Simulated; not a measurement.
# Ba2ZrS4: one candidate structure

Where does Ba2ZrS4 go from the start given, structure listed in a database for this formula (I4/mmm, No. 139)?

Computed with an electronic-structure code (DFT PBE, scalar-relativistic, plane waves, PAW, unless a step's input says otherwise).

**1. The system as given**

The structure is tetragonal, space group I4/mmm (No. 139). Conventional cell: a = 4.989 Å, b = 4.989 Å, c = 15.881 Å, α = 90.00°, β = 90.00°, γ = 90.00°. Ba (site symmetry 4mm) is surrounded by 9 S at 3.10 to 3.54 Å. Around Zr (site symmetry 4/mmm) lie 6 S at 2.49 to 2.58 Å. S (site symmetry mmm) is surrounded by 2 Zr at 2.49 Å and 4 Ba at 3.36 Å. S (site symmetry 4mm) is surrounded by 1 Zr at 2.58 Å and 5 Ba at 3.10 to 3.54 Å.

Coordinates:

```xyz
7
Lattice="-2.4946 2.4946 7.9404 2.4946 -2.4946 7.9404 2.4946 2.4946 -7.9404" Properties=species:S:1:pos:R:3 pbc="T T T"
Ba    0.0000    0.0000   10.1929
Ba    0.0000    0.0000    5.6879
Zr    0.0000    0.0000    0.0000
S     0.0000    2.4946    0.0000
S     2.4946    0.0000    0.0000
S     0.0000    0.0000   13.2976
S     0.0000    0.0000    2.5832
```

**2. Quick check of gap, pressure and forces**

input.yaml

```yaml
crystal:
  lattice:
    - [-2.4945997684, 2.4945997684, 7.9403742526]
    - [2.4945997684, -2.4945997684, 7.9403742526]
    - [2.4945997684, 2.4945997684, -7.9403742526]
  atoms:
    - { symbol: Ba, position: [0.64183905, 0.64183905, 0.0] }
    - { symbol: Ba, position: [0.35816095, 0.35816095, 0.0] }
    - { symbol: Zr, position: [0.0, 0.0, 0.0] }
    - { symbol: S, position: [0.5, 0.0, 0.5] }
    - { symbol: S, position: [0.0, 0.5, 0.5] }
    - { symbol: S, position: [0.83734027, 0.83734027, 0.0] }
    - { symbol: S, position: [0.16265973, 0.16265973, 0.0] }
basis:
  ecutwfc: 420
kpoints:
  mp_grid: { grid: [6, 6, 6] }
hamiltonian:
  xc: pbe
scf:
  occupations: { method: gaussian, width: 0.1 }
  lower_state_search: "off"
output:
  forces: true
  stress: true
  eigenvalues: true
```

Launch:

```
$ dft run input.yaml --threads 1 --pin off --max-ram 2560MiB --backend cpu --events-out ev --progress --plain --runs-dir out
```

What it wrote, cut to the lines that bear on the results:

```text
Warning: RAYON_NUM_THREADS=1 ignored (pool sized by the plan → 1); use --threads N
[...]
Pseudopotentials: kind: paw
Pseudopotential: Ba, paw, valence charge 10, recommended cutoff 420 eV (normal), Ba.paw
Pseudopotential: Zr, paw, valence charge 12, recommended cutoff 420 eV (normal), Zr.paw
Pseudopotential: S, paw, valence charge 6, recommended cutoff 420 eV (normal), S.paw
Functional definition: PBE
[...]
Crystal: 7 atoms, lattice volume = 197.653 Å³
Basis set: ecut = 420 eV, 3879 PW (Γ), FFT grids on a1+a3, a2+a3, a3, exchange–correlation on 72×72×120 points (8 copies of the dense FFT grid, shifted against one another)
Bands: 35, of which v1, the nominal top of the filled ones, is band 28 counted from 1 (27 counted from 0)
Symmetry: 16 space group operations
Space group: I4/mmm (ITA 139), of the structure as read, at distance tolerance 5.8e-5 Å
k-points: 30 of 216
[...]
SCF iter   1: F=—  HF=-19704.752039 eV  |F-HF|=—  |Δ(HF+E_count)|=         —  Δρ=1.10e-3  dr2=3.59e-3  ethr=1.77e-3  ⟨swp⟩=9.3  Hψ=5716  notcnv=0
[...]
SCF iter   7: F=-19704.753098 eV  HF=-19704.753098 eV  |F-HF|=1.01e-8  |Δ(HF+E_count)|=   4.02e-8  Δρ=2.08e-6  dr2=2.38e-8  ethr=1.79e-10  ⟨swp⟩=8.7  Hψ=4921  notcnv=0
[...]
SCF converged after 7 iterations
Free energy (F): -19704.753098 eV
[...]
E sigma→0 (E₀):  -19704.753098 eV
Entropy (-TS):   -0.000000 eV (-0.000 meV/atom)
Fermi energy:    6.952543 eV
[...]
--- Forces (eV/Å), atoms counted from 1 ---
  atom   1  Ba    -0.00000000     0.00000000    -0.00005979
  atom   2  Ba     0.00000000    -0.00000000     0.00005979
  atom   3  Zr    -0.00000000     0.00000000     0.00000000
  atom   4  S     -0.00000000     0.00000000    -0.00000000
  atom   5  S     -0.00000000    -0.00000000    -0.00000000
  atom   6  S     -0.00000000     0.00000000    -0.08909939
  atom   7  S      0.00000000    -0.00000000     0.08909939
[...]
--- Stress (GPa, compression-positive) ---
        0.010052      -0.000000       0.000000
       -0.000000       0.010052       0.000000
        0.000000       0.000000      -0.285120
  P = ⅓ Tr σ = -0.0883 GPa (-0.883 kbar)
--- Band table (eV; the first three rows and the last of 30) ---
[...]
```

Wall time 24 s (1 thread of Arm Neoverse N1, shared host); peak memory 0.5 GiB.

Read-out: pressure -0.1 GPa, largest force 0.09 eV/Å, gap on this mesh 0.64 eV. By this gap the next run takes a mesh of 8×8×8 and a smearing of 0.02 eV.

**3. Relaxing cell and atoms**

Changes to input.yaml since step 2:

```diff
@@ -16,3 +16,3 @@
 kpoints:
-  mp_grid: { grid: [6, 6, 6] }
+  mp_grid: { grid: [8, 8, 8] }
 hamiltonian:
@@ -20,4 +20,3 @@
 scf:
-  occupations: { method: gaussian, width: 0.1 }
-  lower_state_search: "off"
+  occupations: { method: gaussian, width: 0.02 }
 output:
@@ -26 +25,10 @@
   eigenvalues: true
+  write_density: true
+  write_potential: true
+  elf: true
+  volumetric_format: npy
+relax:
+  adjacent_minimum: "off"
+  f_tol: 0.01
+  max_steps: 80
+  cell: { stress_tol: 0.05 }
```

Launch:

```
$ dft run input.yaml --threads 1 --pin off --max-ram 2560MiB --backend cpu --events-out ev --progress --plain --runs-dir out
```

What it wrote:

```text
Warning: RAYON_NUM_THREADS=1 ignored (pool sized by the plan → 1); use --threads N
basis.fft_grid_basis auto: the FFT boxes are laid along the combinations [[1, -1, 0], [0, 1, 0], [1, 0, 1]] of the cell's own vectors, 7.056, 8.689 and 4.989 Å long. The dense box has 48×60×36 points. Along the cell's own vectors, as sized, it would have 60×60×60, 2.08 times as many. Of the 16 symmetry operations that the crystal satisfies within crystal.symmetry.tolerance (time reversal apart; of a slab, those that keep its plane) the dense box along the cell's own vectors carries 16, and the one as laid loses 14 of those. basis.fft_grid_basis: typed keeps the cell's own vectors: state it where this run's energies or levels are differenced outside the engine with another run's, or held beside a run that keeps those vectors. Those combinations have planes normal to reciprocal vector 3, as the cell's own vectors have. Each planar average written beside output.write_density, output.write_potential has a row for each plane of the box: 36. The volumetric files lie along those combinations, not along the cell's own vectors: a cube or XSF file states them, and fields.json those of NumPy files.
Engine: dft, aarch64-unknown-linux-gnu
[... 5 set-up lines as earlier in the session ...]
  parameter kappa = 0.804
  parameter beta = 0.06672455060314922
  exchange = pbe_x(kappa = kappa, mu = beta*pi^2/3)
  correlation = pbe_c(beta = beta)
Crystal: 7 atoms, lattice volume = 197.653 Å³
Basis set: ecut = 420 eV, 3879 PW (Γ), FFT grids on a1−a2, a2, a1+a3, exchange–correlation on 96×120×72 points (8 copies of the dense FFT grid, shifted against one another)
Bands: 35, of which v1, the nominal top of the filled ones, is band 28 counted from 1 (27 counted from 0)
[... 2 set-up lines as earlier in the session ...]
k-points: 59 of 512
Non-local potential: Ba, projectors of the file, l = 0: 3, l = 1: 2, l = 2: 2, l = 3: 2
Non-local potential: Zr, projectors of the file, l = 0: 3, l = 1: 2, l = 2: 2, l = 3: 2
Non-local potential: S, projectors of the file, l = 0: 2, l = 1: 2, l = 2: 2
PAW form: soft (Blöchl's): semilocal exchange-correlation on the pseudo side does not see the compensation charge
PAW one-centre angular grid: Ba, 194 points (default); XC on 64 Gauss nodes
PAW one-centre angular grid: Zr, 590 points (default); XC on 64 Gauss nodes
PAW one-centre angular grid: S, 110 points (default); XC on 64 Gauss nodes
Initial density: superposition of atomic densities (neutral atoms: chi_scale 0, normalization atom), corrected by the library's trained network
Initial wavefunctions: pseudopotential atomic-orbital guess
Functional: x = pbe(κ = 0.804, μ = 0.2195149727645171), c = pbe(β = 0.06672455060314922)
SCF iter   1: F=—  HF=-19704.753073 eV  |F-HF|=—  |Δ(HF+E_count)|=         —  Δρ=1.13e-3  dr2=3.70e-3  ethr=1.77e-3  ⟨swp⟩=10.4  Hψ=11761  notcnv=0  defer=1
preconditioner: auto → Resta (q_TF=auto, 2.211 Å⁻¹)  ε∞=4.2  [insulator: Δε(μ)=0.662 eV  Ē_g=9.822 eV  σ=0.020 eV  W_gap=1.00  n_scr=32 (ndim 8)  ℏωp=17.5 eV  f_vac=0.020  D(μ)=0.00/eV (n_scr^D=0)  ε∞_Penn≈4.2]
SCF iter   2: F=—  HF=-19704.753763 eV  |F-HF|=—  |Δ(HF+E_count)|=   6.90e-4  Δρ=6.24e-4  dr2=9.55e-4  ethr=6.61e-6  ⟨swp⟩=2.3  Hψ=4405  notcnv=0  defer=140
SCF iter   3: F=—  HF=-19704.753985 eV  |F-HF|=—  |Δ(HF+E_count)|=   2.22e-4  Δρ=2.55e-4  dr2=1.24e-4  ethr=1.70e-6  ⟨swp⟩=2.5  Hψ=2901  notcnv=0  defer=140
SCF iter   4: F=—  HF=-19704.754072 eV  |F-HF|=—  |Δ(HF+E_count)|=   8.67e-5  Δρ=5.78e-5  dr2=9.03e-6  ethr=2.21e-7  ⟨swp⟩=2.0  Hψ=3209  notcnv=0  defer=140
SCF iter   5: F=—  HF=-19704.754185 eV  |F-HF|=—  |Δ(HF+E_count)|=   1.14e-4  Δρ=1.31e-5  dr2=5.83e-7  ethr=1.61e-8  ⟨swp⟩=2.0  Hψ=3526  notcnv=0  defer=140
SCF iter   6: F=—  HF=-19704.754186 eV  |F-HF|=—  |Δ(HF+E_count)|=   4.61e-7  Δρ=6.10e-6  dr2=2.41e-7  ethr=1.79e-10  ⟨swp⟩=15.2  Hψ=18374  notcnv=0
SCF iter   7: F=-19704.754186 eV  HF=-19704.754186 eV  |F-HF|=5.82e-9  |Δ(HF+E_count)|=   5.46e-9  Δρ=2.35e-6  dr2=1.86e-8  ethr=1.79e-10  ⟨swp⟩=8.8  Hψ=13584  notcnv=0
SCF 1 converged in 7 iterations: F = -19704.754186 eV  dr2 = 1.86e-8
relax step   1: F+E_penalty+E_count = -19704.75418589 eV  Δ(F+E_penalty+E_count) = +0.000e0 eV  max|allowed force component| = 8.919e-2 eV/Å  Δτ_max = 0.0000 Å  P = -0.091 GPa  Ω = 197.653 Å³  (7 SCF iters, dr2 threshold 1.00e-7 eV, accepted)
Crystal: 7 atoms, lattice volume = 196.791 Å³
Basis set: ecut = 420 eV, 3863 PW (Γ), FFT grids on a1−a2, a2, a1+a3, exchange–correlation on 96×120×72 points (8 copies of the dense FFT grid, shifted against one another)
Initial density: handed on by an earlier stage of this run
Initial wavefunctions: those handed on with the density
iter 1 solved again at ethr=2.07e-6 eV; its pass at ethr=3.10e-3 eV (dr2=1.16e-3 eV) is discarded
SCF iter   1: F=—  HF=-19704.755958 eV  |F-HF|=—  |Δ(HF+E_count)|=         —  Δρ=6.19e-4  dr2=1.33e-3  ethr=2.07e-6  ⟨swp⟩=2.4  Hψ=11376  notcnv=0
preconditioner: auto → Resta (q_TF=auto, 2.213 Å⁻¹)  ε∞=4.2  [insulator: Δε(μ)=0.602 eV  Ē_g=9.820 eV  σ=0.020 eV  W_gap=1.00  n_scr=32 (ndim 8)  ℏωp=17.6 eV  f_vac=0.019  D(μ)=0.00/eV (n_scr^D=0)  ε∞_Penn≈4.2]
SCF iter   2: F=—  HF=-19704.755695 eV  |F-HF|=—  |Δ(HF+E_count)|=   2.63e-4  Δρ=3.25e-4  dr2=2.93e-4  ethr=2.07e-6  ⟨swp⟩=2.6  Hψ=3429  notcnv=0
SCF iter   3: F=—  HF=-19704.755761 eV  |F-HF|=—  |Δ(HF+E_count)|=   6.61e-5  Δρ=9.49e-5  dr2=3.46e-5  ethr=5.24e-7  ⟨swp⟩=2.2  Hψ=3331  notcnv=0
SCF iter   4: F=—  HF=-19704.755759 eV  |F-HF|=—  |Δ(HF+E_count)|=   2.49e-6  Δρ=2.76e-5  dr2=2.43e-6  ethr=6.18e-8  ⟨swp⟩=2.2  Hψ=2934  notcnv=0
SCF iter   5: F=-19704.755759 eV  HF=-19704.755759 eV  |F-HF|=1.61e-8  |Δ(HF+E_count)|=   7.47e-7  Δρ=9.86e-6  dr2=3.00e-7  ethr=8.88e-10  ⟨swp⟩=12.6  Hψ=17755  notcnv=0
SCF 2 converged in 5 iterations: F = -19704.755759 eV  dr2 = 3.00e-7
  Residual-converged pass: ⟨swp⟩=1.0  Hψ=2303  notcnv=0  max |occ|·‖R‖ = 6.8e-9 eV (tolerance 1.0e-8 eV)  dr2=3.00e-7  dr2_onsite=4.49e-9  max |Δocc| = 2.2e-103
relax step   2: F+E_penalty+E_count = -19704.75575945 eV  Δ(F+E_penalty+E_count) = -1.574e-3 eV  max|allowed force component| = 6.310e-2 eV/Å  Δτ_max = 0.0200 Å  P = +0.024 GPa  Ω = 196.791 Å³  energy of the carried Pulay correction = +4.005e-5 eV  (5 SCF iters, dr2 threshold 4.97e-7 eV, accepted)
Crystal: 7 atoms, lattice volume = 197.003 Å³
iter 1 solved again at ethr=3.10e-7 eV; its pass at ethr=3.10e-3 eV (dr2=1.74e-4 eV) is discarded
SCF iter   1: F=—  HF=-19704.756336 eV  |F-HF|=—  |Δ(HF+E_count)|=         —  Δρ=2.33e-4  dr2=2.10e-4  ethr=3.10e-7  ⟨swp⟩=2.4  Hψ=10793  notcnv=0
preconditioner: auto → Resta (q_TF=auto, 2.212 Å⁻¹)  ε∞=4.2  [insulator: Δε(μ)=0.617 eV  Ē_g=9.815 eV  σ=0.020 eV  W_gap=1.00  n_scr=32 (ndim 8)  ℏωp=17.5 eV  f_vac=0.019  D(μ)=0.00/eV (n_scr^D=0)  ε∞_Penn≈4.2]
SCF iter   2: F=—  HF=-19704.756271 eV  |F-HF|=—  |Δ(HF+E_count)|=   6.50e-5  Δρ=1.11e-4  dr2=3.72e-5  ethr=3.10e-7  ⟨swp⟩=2.0  Hψ=3172  notcnv=0
SCF iter   3: F=—  HF=-19704.756264 eV  |F-HF|=—  |Δ(HF+E_count)|=   6.59e-6  Δρ=2.91e-5  dr2=2.22e-6  ethr=6.64e-8  ⟨swp⟩=2.2  Hψ=3119  notcnv=0
SCF iter   4: F=—  HF=-19704.756264 eV  |F-HF|=—  |Δ(HF+E_count)|=   7.36e-8  Δρ=8.99e-6  dr2=2.55e-7  ethr=4.44e-10  ⟨swp⟩=12.8  Hψ=18465  notcnv=0
SCF iter   5: F=-19704.756264 eV  HF=-19704.756264 eV  |F-HF|=2.15e-9  |Δ(HF+E_count)|=   3.16e-8  Δρ=2.85e-6  dr2=2.80e-8  ethr=4.44e-10  ⟨swp⟩=8.8  Hψ=13485  notcnv=0
SCF 3 converged in 5 iterations: F = -19704.756264 eV  dr2 = 2.80e-8
relax step   3: F+E_penalty+E_count = -19704.75626407 eV  Δ(F+E_penalty+E_count) = -5.046e-4 eV  max|allowed force component| = 9.198e-3 eV/Å  Δτ_max = 0.0059 Å  P = +0.004 GPa  Ω = 197.003 Å³  energy of the carried Pulay correction = +3.015e-5 eV  (5 SCF iters, dr2 threshold 2.49e-7 eV, accepted)
Initial wavefunctions: pseudopotential atomic-orbital guess (no wavefunctions were taken with the density)
iter 1 solved again at ethr=7.20e-7 eV; its pass at ethr=3.10e-3 eV (dr2=4.03e-4 eV) is discarded
SCF iter   1: F=—  HF=-19704.756127 eV  |F-HF|=—  |Δ(HF+E_count)|=         —  Δρ=4.10e-6  dr2=3.25e-8  ethr=7.20e-7  ⟨swp⟩=3.0  Hψ=17540  notcnv=0
eigensolver tolerance schedule: the retry pair's looser diagonalisation over-reported the residual by 12401.20 of it (diagonalisation noise at an unbounded share of the residual, at the tolerance the schedule requests for it); recorded, not acted on — ethr = c·dr2/N_el stays at c = 1.0e-1
preconditioner: auto → Resta (q_TF=auto, 2.212 Å⁻¹)  ε∞=4.2  [insulator: Δε(μ)=0.615 eV  Ē_g=9.816 eV  σ=0.020 eV  W_gap=1.00  n_scr=32 (ndim 8)  ℏωp=17.5 eV  f_vac=0.019  D(μ)=0.00/eV (n_scr^D=0)  ε∞_Penn≈4.2]
SCF iter   2: F=—  HF=-19704.756240 eV  |F-HF|=—  |Δ(HF+E_count)|=   1.12e-4  Δρ=2.11e-6  dr2=6.66e-9  ethr=5.80e-11  ⟨swp⟩=3.3  Hψ=5238  notcnv=0
SCF iter   3: F=—  HF=-19704.756240 eV  |F-HF|=—  |Δ(HF+E_count)|=   5.87e-9  Δρ=1.07e-6  dr2=2.39e-9  ethr=1.19e-11  ⟨swp⟩=2.1  Hψ=2584  notcnv=0
SCF iter   4: F=—  HF=-19704.756240 eV  |F-HF|=—  |Δ(HF+E_count)|=   3.42e-9  Δρ=2.16e-7  dr2=9.75e-11  ethr=4.27e-12  ⟨swp⟩=2.0  Hψ=3369  notcnv=0
SCF iter   5: F=-19704.756240 eV  HF=-19704.756240 eV  |F-HF|=3.64e-12  |Δ(HF+E_count)|=  1.09e-10  Δρ=7.71e-8  dr2=1.65e-11  ethr=1.00e-12  ⟨swp⟩=7.9  Hψ=11598  notcnv=0
SCF 4 converged in 5 iterations: F = -19704.756240 eV  dr2 = 1.65e-11
relax step   4: F+E_penalty+E_count = -19704.75623976 eV  Δ(F+E_penalty+E_count) = +2.431e-5 eV  max|allowed force component| = 9.206e-3 eV/Å  Δτ_max = 0.0000 Å  P = +0.004 GPa  Ω = 197.003 Å³  stress off target by 4.73e-2 GPa  SCF on the basis re-selected at this cell (its energy is not comparable with the rows above)  (5 SCF iters)
basis re-selected at this cell: Δ(F+E_penalty+E_count) = +2.431e-5 eV, ΔP = -0.000 GPa vs the last step (what re-selecting the basis moved, of the pressure what is left beyond the Pulay correction that the steps carried, after the strain that the cell walked since its last selection, with what the two solves' SCF thresholds leave and, on support functions, any second-order correction that the steps lacked; it is no measure of the basis error at this ecutwfc). This SCF's stress stands 4.73e-2 GPa from its target on what of the cell is left free (relax.cell.stress_tol is 5.00e-2 GPa) and its largest allowed force component is 9.21e-3 eV/Å (relax.f_tol is 1.00e-2 eV/Å): within both
SCF converged after 5 iterations
Free energy (F): -19704.756240 eV
Harris-Foulkes:  -19704.756240 eV  (|F-HF|=3.64e-12)
Internal energy: -19704.756240 eV  (E = F + TS)
E sigma→0 (E₀):  -19704.756240 eV
Fermi energy:    6.983831 eV
--- Per-component energies (eV) ---
  E_band       = -267.281000
  E_kinetic    = 1099.286366
  E_local      = -2323.612306  (includes V_loc(G=0)·N_el)
  E_nonlocal   = 303.996820
  E_hartree    = 820.221448
  E_xc         = -890.345338
  E_vxc        = -817.092216  (∫ρ·V_xc dr)
  E_paw        = -15805.790088  (= ΣΔE_a)
  E_vpaw       = -170.302598  (= ΣTr[D̂ρ^β])
  E_aug_tail   = 0.000026  (compensation charges beyond the density's cutoff)
  E_ewald      = -2908.513167
  E_smearing   = -0.000000  (= −TS)
  E_closure    = 0.000000  (closes the sum)
  Σ components = -19704.756240   (vs F -19704.756240, Δ=0.00e0)
--- Forces (eV/Å), atoms counted from 1 ---
  atom   1  Ba    -0.00000000     0.00000000    -0.00290496
  atom   2  Ba     0.00000000    -0.00000000     0.00290496
  atom   3  Zr    -0.00000000     0.00000000     0.00000000
  atom   4  S      0.00000000     0.00000000    -0.00000000
  atom   5  S      0.00000000     0.00000000    -0.00000000
  atom   6  S      0.00000000     0.00000000     0.00920632
  atom   7  S      0.00000000     0.00000000    -0.00920632
  max |Σ_I F_I| component: 4.34e-19 eV/Å
--- Stress (GPa, compression-positive) ---
        0.029323       0.000000      -0.000000
        0.000000       0.029323      -0.000000
        0.000000      -0.000000      -0.047291
  P = ⅓ Tr σ = 0.0038 GPa (0.038 kbar)
--- Band table (eV; the first three rows and the last of 59) ---
  k-point 0: bands = ["-42.1332", "-20.2441", "-20.2441", "-20.0865", "-20.0123", "-19.9869", "-6.1842", "-5.2768", "-5.1855", "-5.1855", "-5.1699", "-5.1699", "-5.0570", "-4.8708", "-3.7019", "-3.6456", "3.8806", "3.8806", "4.1120", "4.2519", "5.0214", "5.3838", "5.3838", "5.7351", "5.7351", "6.5016", "6.5016", "6.5225", "7.2910", "8.2870", "8.2870", "9.5133", "9.7328", "10.0968", "10.5028"]
  k-point 1: bands = ["-42.1331", "-20.2486", "-20.2473", "-20.0842", "-20.0092", "-19.9886", "-6.0969", "-5.4052", "-5.3513", "-5.2972", "-5.2027", "-5.1550", "-4.7850", "-4.7149", "-3.6511", "-3.6382", "3.5351", "3.8666", "3.9399", "4.3556", "4.6201", "5.0131", "5.4039", "5.5985", "5.7604", "6.0233", "6.3038", "6.5207", "7.9756", "8.3415", "8.5343", "10.0700", "10.1762", "10.4815", "10.8620"]
  k-point 2: bands = ["-42.1329", "-20.2576", "-20.2553", "-20.0801", "-20.0036", "-19.9915", "-5.8857", "-5.5526", "-5.4576", "-5.4164", "-5.2439", "-5.1499", "-4.5254", "-4.4831", "-3.7045", "-3.5721", "2.9620", "3.6038", "3.7484", "3.8623", "4.2277", "4.4674", "5.4686", "5.5027", "5.6594", "5.9507", "6.0995", "6.4813", "8.8332", "8.9493", "9.1436", "10.7965", "10.9818", "11.4275", "11.4487"]
  k-point 58: bands = ["-42.1332", "-20.2441", "-20.2441", "-20.0885", "-20.0031", "-19.9940", "-6.2191", "-5.4325", "-5.2142", "-5.2142", "-5.1406", "-5.1406", "-4.8709", "-4.6160", "-3.9197", "-3.7280", "3.9067", "3.9067", "4.3555", "4.5566", "5.0458", "5.5020", "5.5020", "5.5028", "5.5028", "5.7746", "6.3718", "6.3718", "7.2974", "8.8721", "8.8721", "9.2553", "10.0189", "10.2870", "10.7072"]
--- Relaxed structure (3 steps of the walk, 3 accepted, 1 SCFs on fresh bases) ---
  F+E_penalty+E_count = -19704.75623976 eV   max|allowed force component| = 9.206e-3 eV/Å   (the final SCF, on the basis selected at the relaxed cell)
  cell:  # Å, volume = 197.0034 Å³
    - [-2.495892355004751, 2.495892355004751, 7.906095589627511]
    - [2.495892355004751, -2.495892355004751, 7.906095589627511]
    - [2.495892355004751, 2.495892355004751, -7.906095589627511]
  atoms:
    - { symbol: Ba, position: [0.6417348975165629, 0.6417348975165629, -6.40820919427429e-34] }
    - { symbol: Ba, position: [0.35826510248343707, 0.35826510248343707, -5.966115283919002e-34] }
    - { symbol: Zr, position: [3.1209818522610895e-20, 3.120981852261167e-20, 7.733913705659796e-34] }
    - { symbol: S, position: [0.5, 3.120981852261069e-20, 0.5] }
    - { symbol: S, position: [3.1209818522610895e-20, 0.5, 0.5] }
    - { symbol: S, position: [0.8364530593856542, 0.8364530593856542, 2.2253047302524807e-34] }
    - { symbol: S, position: [0.16354694061434577, 0.16354694061434577, 3.5674289216563685e-34] }
```

It took 4.1 min on 1 thread of Arm Neoverse N1, shared host; peak memory 0.68 GiB.

Relaxation path:

| step | E - E(step 1) (eV/cell) | largest force component (eV/Å) | pressure (GPa) | volume (Å³) |
| --- | --- | --- | --- | --- |
| 1 | 0.0000 | 0.0892 | -0.09 | 197.65 |
| 2 | -0.0016 | 0.0631 | 0.02 | 196.79 |
| 3 | -0.0021 | 0.0092 | 0.00 | 197.00 |
| 4 | -0.0021 | 0.0092 | 0.00 | 197.00 |

Step 1 is the start. Step 4 repeats the geometry before it on a plane-wave basis chosen anew for that cell, so its energy need not be comparable with the rows above.

Lengths and angles in the start's conventional setting:

|  | before | after | change |
| --- | --- | --- | --- |
| a (Å) | 4.989 | 4.992 | +0.1 % |
| b (Å) | 4.989 | 4.992 | +0.1 % |
| c (Å) | 15.881 | 15.812 | -0.4 % |
| volume (Å³/atom) | 28.24 | 28.14 | -0.3 % |
| shortest distance (Å) | 2.495 | 2.496 | +0.1 % |
| space group (0.01 Å) | I4/mmm | I4/mmm | same |

Forces and stress were held to the start's 16 operations: a distortion of lower symmetry was not tested.

The maps below are laid out on this run's own conventional cell (a, b, c = 4.992, 4.992, 15.812 Å).

Density in a lattice plane of the grid's cell (edges 4.99 and 15.81 Å, at 0.000 of the third edge), which holds Ba and Zr and S.

Values in e/Å³, 12 rows by 6 columns:
```
0.45 0.18 0.11 0.19 0.11 0.18
0.10 0.78 0.07 0.01 0.07 0.78
0.22 0.10 0.02 0.01 0.02 0.10
0.88 0.97 0.04 0.01 0.04 0.97
0.98 0.33 0.11 0.19 0.11 0.33
0.02 0.07 0.80 0.01 0.80 0.07
0.98 0.33 0.11 0.19 0.11 0.33
0.88 0.97 0.04 0.01 0.04 0.97
0.22 0.10 0.02 0.01 0.02 0.10
0.10 0.78 0.07 0.01 0.07 0.78
0.45 0.18 0.11 0.19 0.11 0.18
2.65 1.45 0.94 0.01 0.94 1.45
```
Columns run along the first of these edges and rows up along the second, over one cell in 6 and 12 even steps from the bottom left corner. Atoms in the plane (fractional): Ba at (0.00, 0.64), Ba at (0.00, 0.36), Zr at (0.00, 0.00), S at (0.50, 0.50), S at (0.50, 0.00), S at (0.00, 0.84), S at (0.00, 0.16).

ELF in the same plane.

Ten even steps from '0' (0.00) to '9' (0.88):
```
83399933
98213128
09810189
89820289
33100013
98200028
08700078
99213129
30399930
00880880
30399930
99213129
08700078
98200028
33100013
89820289
09810189
98213128
83399933
09480849
```
Columns run along the first of these edges and rows up along the second, over one cell in 8 and 20 even steps from the bottom left corner. Atoms in the plane (fractional): Ba at (0.00, 0.64), Ba at (0.00, 0.36), Zr at (0.00, 0.00), S at (0.50, 0.50), S at (0.50, 0.00), S at (0.00, 0.84), S at (0.00, 0.16).

Both are smooth fields of the valence electrons: close to the nuclei they are not physical.

Maxima of ELF outside the ion cores: 0.88 in the shell around S, 0.8 Å from S.

(Part 1 of 2 ends here.)
